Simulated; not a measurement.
# TiO2 (Baddeleyite): field gradients as cell or settings change, part 3 of 4

More tests of how the quadrupolar parameters of TiO2 (Baddeleyite) respond to changes of cell, atoms or settings. The cell is a structure deposited in the COD. Its positions were relaxed in an earlier run. Planned: ions relaxed at fixed cell; functional r2SCAN at the relaxed positions; a check of accuracy; a check of total_charge.

DFT, PBE, plane-wave PAW, default files, scalar-relativistic, as far as a step names no other. The steps go on from the part before.

### 4 Settings changed: accuracy = low

input.yaml reads:

```yaml
crystal:
  lattice:
    - [4.589, 0.0, 0.0]
    - [0.0, 4.849, 0.0]
    - [-0.7081993865, 0.0, 4.6827502206]
  atoms:
    - { symbol: Ti, position: [0.2789943989, 0.046551561, 0.2112229557] }
    - { symbol: Ti, position: [0.7210056011, 0.546551561, 0.2887770443] }
    - { symbol: Ti, position: [0.7210056011, 0.953448439, 0.7887770443] }
    - { symbol: Ti, position: [0.2789943989, 0.453448439, 0.7112229557] }
    - { symbol: O, position: [0.0855917885, 0.3732413166, 0.3028118073] }
    - { symbol: O, position: [0.9144082115, 0.8732413166, 0.1971881927] }
    - { symbol: O, position: [0.9144082115, 0.6267586834, 0.6971881927] }
    - { symbol: O, position: [0.0855917885, 0.1267586834, 0.8028118073] }
    - { symbol: O, position: [0.4338385079, 0.7639177056, 0.4895583134] }
    - { symbol: O, position: [0.5661614921, 0.2639177056, 0.0104416866] }
    - { symbol: O, position: [0.5661614921, 0.2360822944, 0.5104416866] }
    - { symbol: O, position: [0.4338385079, 0.7360822944, 0.9895583134] }
kpoints:
  mp_grid: { grid: [7, 6, 7] }
scf:
  occupations: { method: fermi_dirac, width: 0.02 }
hamiltonian:
  xc: pbe
  pseudopotentials: { kind: paw }
output:
  forces: true
  stress: true
  populations: true
  efg:
    quadrupole_moments_barn: { Ti: 0.247, O: -0.02558 }
    contact_densities: true
accuracy: low
```

The run is started by

```
dft run input.yaml --threads 4 --pin off --max-ram 8192MiB --backend cpu --events-out ev --progress --plain --runs-dir out
```

Log:

```text
Warning: RAYON_NUM_THREADS=4 ignored (pool sized by the plan → 4); use --threads N
Engine: dft, x86_64-unknown-linux-gnu
Pseudopotentials: kind: paw
Pseudopotential: Ti, paw, valence charge 12, recommended cutoff 420 eV (normal), Ti.paw
Pseudopotential: O, paw, valence charge 6, recommended cutoff 420 eV (normal), O.paw
Functional definition: PBE
  parameter kappa = 0.804
  parameter beta = 0.06672455060314922
  exchange = pbe_x(kappa = kappa, mu = beta*pi^2/3)
  correlation = pbe_c(beta = beta)
Crystal: 12 atoms, lattice volume = 104.201 Å³
Basis set: ecut = 420 eV, 2023 PW (Γ), exchange–correlation on 64×72×64 points (8 copies of the dense FFT grid, shifted against one another)
Bands: 60, of which v1, the nominal top of the filled ones, is band 48 counted from 1 (47 counted from 0)
Symmetry: 4 space group operations
Space group: P21/c (ITA 14), of the structure as read, at distance tolerance 4.7e-5 Å
k-points: 100 of 294
Non-local potential: Ti, projectors of the file, l = 0: 3, l = 1: 2, l = 2: 3, l = 3: 1
Non-local potential: O, projectors of the file, l = 0: 2, l = 1: 2, l = 2: 1
PAW form: soft (Blöchl's): semilocal exchange-correlation on the pseudo side does not see the compensation charge
PAW one-centre angular grid: Ti, 590 points (default); XC on 64 Gauss nodes
PAW one-centre angular grid: O, 110 points (default); XC on 64 Gauss nodes
Initial density: superposition of atomic densities (neutral atoms: chi_scale 0, normalization atom), corrected by the library's trained network
Initial wavefunctions: pseudopotential atomic-orbital guess
Functional: x = pbe(κ = 0.804, μ = 0.2195149727645171), c = pbe(β = 0.06672455060314922)
SCF iter   1: F=—  HF=-14553.035879 eV  |F-HF|=—  |Δ(HF+E_count)|=         —  Δρ=7.43e-3  dr2=3.74e-2  ethr=1.77e-3  ⟨swp⟩=5.6  Hψ=22680  notcnv=0  defer=1
preconditioner: auto → Resta (q_TF=auto, 2.691 Å⁻¹)  ε∞=4.8  [insulator: Δε(μ)=2.360 eV  Ē_g=17.476 eV  σ=0.020 eV  W_gap=1.00  n_scr=30 (ndim 8)  ℏωp=34.1 eV  f_vac=0.000  D(μ)=0.00/eV (n_scr^D=0)  ε∞_Penn≈4.8]
SCF iter   2: F=—  HF=-14553.034983 eV  |F-HF|=—  |Δ(HF+E_count)|=   8.95e-4  Δρ=3.24e-3  dr2=4.99e-3  ethr=3.89e-5  ⟨swp⟩=2.0  Hψ=7481  notcnv=0  defer=619
SCF iter   3: F=—  HF=-14553.036739 eV  |F-HF|=—  |Δ(HF+E_count)|=   1.76e-3  Δρ=7.69e-4  dr2=2.75e-4  ethr=5.20e-6  ⟨swp⟩=2.0  Hψ=8352  notcnv=0  defer=619
SCF iter   4: F=—  HF=-14553.036913 eV  |F-HF|=—  |Δ(HF+E_count)|=   1.75e-4  Δρ=1.01e-4  dr2=1.24e-5  ethr=2.86e-7  ⟨swp⟩=2.1  Hψ=8867  notcnv=0  defer=619
SCF iter   5: F=—  HF=-14553.036965 eV  |F-HF|=—  |Δ(HF+E_count)|=   5.14e-5  Δρ=5.26e-5  dr2=2.07e-6  ethr=1.29e-8  ⟨swp⟩=2.8  Hψ=9821  notcnv=0  defer=619
SCF iter   6: F=-14553.036965 eV  HF=-14553.036965 eV  |F-HF|=3.10e-8  |Δ(HF+E_count)|=   2.66e-7  Δρ=1.02e-5  dr2=9.87e-8  ethr=1.04e-10  ⟨swp⟩=7.9  Hψ=27325  notcnv=0
SCF 1 converged in 6 iterations: F = -14553.036965 eV  dr2 = 9.87e-8
SCF converged after 6 iterations
Free energy (F): -14553.036965 eV
Harris-Foulkes:  -14553.036965 eV  (|F-HF|=3.10e-8)
Internal energy: -14553.036965 eV  (E = F + TS)
E sigma→0 (E₀):  -14553.036965 eV
Fermi energy:    13.270497 eV
--- Per-component energies (eV) ---
  E_band       = -491.771203
  E_kinetic    = 2524.592890
  E_local      = -5143.544641  (includes V_loc(G=0)·N_el)
  E_nonlocal   = 396.764842
  E_hartree    = 1973.930040
  E_xc         = -993.761225
  E_vxc        = -1259.744911  (∫ρ·V_xc dr)
  E_paw        = -5448.569454  (= ΣΔE_a)
  E_vpaw       = -957.721526  (= ΣTr[D̂ρ^β])
  E_aug_tail   = 0.020625  (compensation charges beyond the density's cutoff)
  E_ewald      = -7862.470041
  E_smearing   = -0.000000  (= −TS)
  E_closure    = 0.000000  (closes the sum)
  Σ components = -14553.036965   (vs F -14553.036965, Δ=0.00e0)
--- Forces (eV/Å), atoms counted from 1 ---
  atom   1  Ti     0.00644434    -0.00234025    -0.01317084
  atom   2  Ti    -0.00644434    -0.00234025     0.01317084
  atom   3  Ti    -0.00644434     0.00234025     0.01317084
  atom   4  Ti     0.00644434     0.00234025    -0.01317084
  atom   5  O      0.00387756    -0.00142111     0.00377916
  atom   6  O     -0.00387756    -0.00142111    -0.00377916
  atom   7  O     -0.00387756     0.00142111    -0.00377916
  atom   8  O      0.00387756     0.00142111     0.00377916
  atom   9  O     -0.00405512     0.00479104    -0.00409085
  atom  10  O      0.00405512     0.00479104     0.00409085
  atom  11  O      0.00405512    -0.00479104     0.00409085
  atom  12  O     -0.00405512    -0.00479104    -0.00409085
  max |Σ_I F_I| component: 3.47e-18 eV/Å
--- Stress (GPa, compression-positive) ---
       28.030063      -0.000000       0.772730
       -0.000000      28.212514      -0.000000
        0.772730      -0.000000      27.741307
  P = ⅓ Tr σ = 27.9946 GPa (279.946 kbar)
--- PAW observables at the nuclei: V_zz in 10²¹ V/m², potentials from the cell's mean, atoms counted from 1 ---
  atom   1  Ti V_zz =    +4.241607   η = 0.8301   by run symmetry: allowed   C_q = +25.3327 MHz
            electrostatic potential = -2530.700250 V   contact ρ = 56791.582506 e/Å³
  atom   2  Ti V_zz =    +4.241607   η = 0.8301   by run symmetry: allowed   C_q = +25.3327 MHz
            electrostatic potential = -2530.700250 V   contact ρ = 56791.582506 e/Å³
  atom   3  Ti V_zz =    +4.241607   η = 0.8301   by run symmetry: allowed   C_q = +25.3327 MHz
            electrostatic potential = -2530.700250 V   contact ρ = 56791.582506 e/Å³
  atom   4  Ti V_zz =    +4.241607   η = 0.8301   by run symmetry: allowed   C_q = +25.3327 MHz
            electrostatic potential = -2530.700250 V   contact ρ = 56791.582506 e/Å³
  atom   5  O  V_zz =    -2.823777   η = 0.7801   by run symmetry: allowed   C_q = +1.7466 MHz
            electrostatic potential = -628.160441 V   contact ρ = 2157.568127 e/Å³
  atom   6  O  V_zz =    -2.823777   η = 0.7801   by run symmetry: allowed   C_q = +1.7466 MHz
            electrostatic potential = -628.160441 V   contact ρ = 2157.568127 e/Å³
  atom   7  O  V_zz =    -2.823777   η = 0.7801   by run symmetry: allowed   C_q = +1.7466 MHz
            electrostatic potential = -628.160441 V   contact ρ = 2157.568127 e/Å³
  atom   8  O  V_zz =    -2.823777   η = 0.7801   by run symmetry: allowed   C_q = +1.7466 MHz
            electrostatic potential = -628.160441 V   contact ρ = 2157.568127 e/Å³
  atom   9  O  V_zz =    -1.659588   η = 0.6246   by run symmetry: allowed   C_q = +1.0265 MHz
            electrostatic potential = -627.814034 V   contact ρ = 2157.122581 e/Å³
  atom  10  O  V_zz =    -1.659588   η = 0.6246   by run symmetry: allowed   C_q = +1.0265 MHz
            electrostatic potential = -627.814034 V   contact ρ = 2157.122581 e/Å³
  atom  11  O  V_zz =    -1.659588   η = 0.6246   by run symmetry: allowed   C_q = +1.0265 MHz
            electrostatic potential = -627.814034 V   contact ρ = 2157.122581 e/Å³
  atom  12  O  V_zz =    -1.659588   η = 0.6246   by run symmetry: allowed   C_q = +1.0265 MHz
            electrostatic potential = -627.814034 V   contact ρ = 2157.122581 e/Å³
--- Band table (eV; the first three rows and the last of 100) ---
  k-point 0: bands = ["-44.2872", "-44.2328", "-44.2237", "-44.2206", "-20.8593", "-20.8065", "-20.7947", "-20.6139", "-20.6097", "-20.5486", "-20.5167", "-20.4799", "-20.4664", "-20.4590", "-20.4055", "-20.3506", "-7.0460", "-5.2610", "-4.9347", "-4.7058", "-4.4668", "-4.4427", "-4.4193", "-4.3615", "5.8400", "6.0645", "6.5885", "6.7069", "6.8976", "7.0588", "7.8646", "8.1586", "8.2848", "8.5768", "8.5788", "9.2403", "9.4224", "9.8429", "9.9327", "10.0192", "10.0866", "10.5884", "10.9666", "11.0305", "11.2287", "11.8053", "11.9195", "12.0763", "14.6485", "14.9189", "15.1602", "15.3528", "15.5237", "16.1762", "16.2664", "16.2807", "16.3117", "17.0420", "17.1248", "17.2133"]
  k-point 1: bands = ["-44.2842", "-44.2339", "-44.2239", "-44.2223", "-20.8479", "-20.7990", "-20.7770", "-20.6452", "-20.5790", "-20.5735", "-20.5122", "-20.4935", "-20.4556", "-20.4530", "-20.4083", "-20.3713", "-6.9554", "-5.2306", "-5.0744", "-4.7159", "-4.4658", "-4.4452", "-4.4359", "-4.3424", "5.9360", "6.0556", "6.7778", "6.8445", "6.8879", "7.1195", "7.8090", "8.1678", "8.2659", "8.3370", "8.8427", "9.1047", "9.4698", "9.6471", "9.9502", "10.0441", "10.2638", "10.6496", "10.7701", "10.8340", "11.0159", "11.8146", "11.8874", "12.0172", "14.7539", "14.9067", "15.1454", "15.3210", "15.5906", "16.1695", "16.2527", "16.2831", "16.3875", "16.8729", "17.1058", "17.1925"]
  k-point 2: bands = ["-44.2757", "-44.2393", "-44.2249", "-44.2244", "-20.8146", "-20.7791", "-20.7336", "-20.6695", "-20.6307", "-20.5481", "-20.5164", "-20.4982", "-20.4502", "-20.4478", "-20.4220", "-20.4159", "-6.6972", "-5.4165", "-5.1445", "-4.7707", "-4.4853", "-4.4809", "-4.4050", "-4.3264", "6.0702", "6.1730", "6.8544", "7.0492", "7.2962", "7.4507", "7.6430", "8.0892", "8.1466", "8.4058", "9.0084", "9.0099", "9.0864", "9.7147", "9.8842", "9.8954", "10.3083", "10.4089", "10.5861", "10.6159", "10.7421", "11.7849", "11.8337", "11.9187", "14.8465", "15.0083", "15.1003", "15.1951", "15.7867", "16.1213", "16.2741", "16.2743", "16.4914", "16.6690", "17.1499", "17.1935"]
  k-point 99: bands = ["-44.2539", "-44.2539", "-44.2281", "-44.2281", "-20.8038", "-20.8038", "-20.7310", "-20.7310", "-20.5873", "-20.5873", "-20.5028", "-20.5028", "-20.4444", "-20.4444", "-20.4046", "-20.4046", "-5.8424", "-5.8424", "-4.9343", "-4.9343", "-4.7666", "-4.7666", "-4.3438", "-4.3438", "6.4998", "6.4998", "6.8659", "6.8659", "7.4084", "7.4084", "7.6622", "7.6622", "8.5556", "8.5556", "8.8164", "8.8164", "9.3877", "9.3877", "9.9608", "9.9608", "10.5014", "10.5014", "10.6922", "10.6922", "10.9834", "10.9834", "11.2845", "11.2845", "15.1374", "15.1374", "15.3358", "15.3358", "15.8511", "15.8511", "16.0616", "16.0616", "16.3018", "16.3018", "17.1772", "17.1772"]
--- Löwdin populations: 12 sites ---
  site symbol       q [e]
     0     Ti     10.7127
     1     Ti     10.7127
     2     Ti     10.7127
     3     Ti     10.7127
     4      O      6.5880
     5      O      6.5880
     6      O      6.5880
     7      O      6.5880
     8      O      6.6214
     9      O      6.6214
    10      O      6.6214
    11      O      6.6214
  spilling = 0.003246 (of n_electrons = 96.000000)
```

It took 3.4 s on 4 threads of AMD EPYC 9R45 (Zen 5), shared host; peak memory 0.84 GiB.

The run ends with gap on the mesh 2.41 eV, largest force 0.015 eV/Å, pressure 28.0 GPa.

What changed since step 2 (V_zz in 10²¹ V/m²):

| site | atoms | V_zz, PBE relaxed | V_zz, accuracy low | η, PBE relaxed | η, accuracy low |
| --- | --- | --- | --- | --- | --- |
| Ti | 1, 2, 3, … | 4.24 | 4.24 | 0.83 | 0.83 |
| O5 | 5, 6, 7, … | -2.82 | -2.82 | 0.78 | 0.78 |
| O9 | 9, 10, 11, … | -1.66 | -1.66 | 0.62 | 0.62 |

The sizes of the gradients above 0.15 moved by less than 0.1 % at any site. The free energy stayed within 0.1 meV/atom. 

(Part 3 of 4 ends here.)
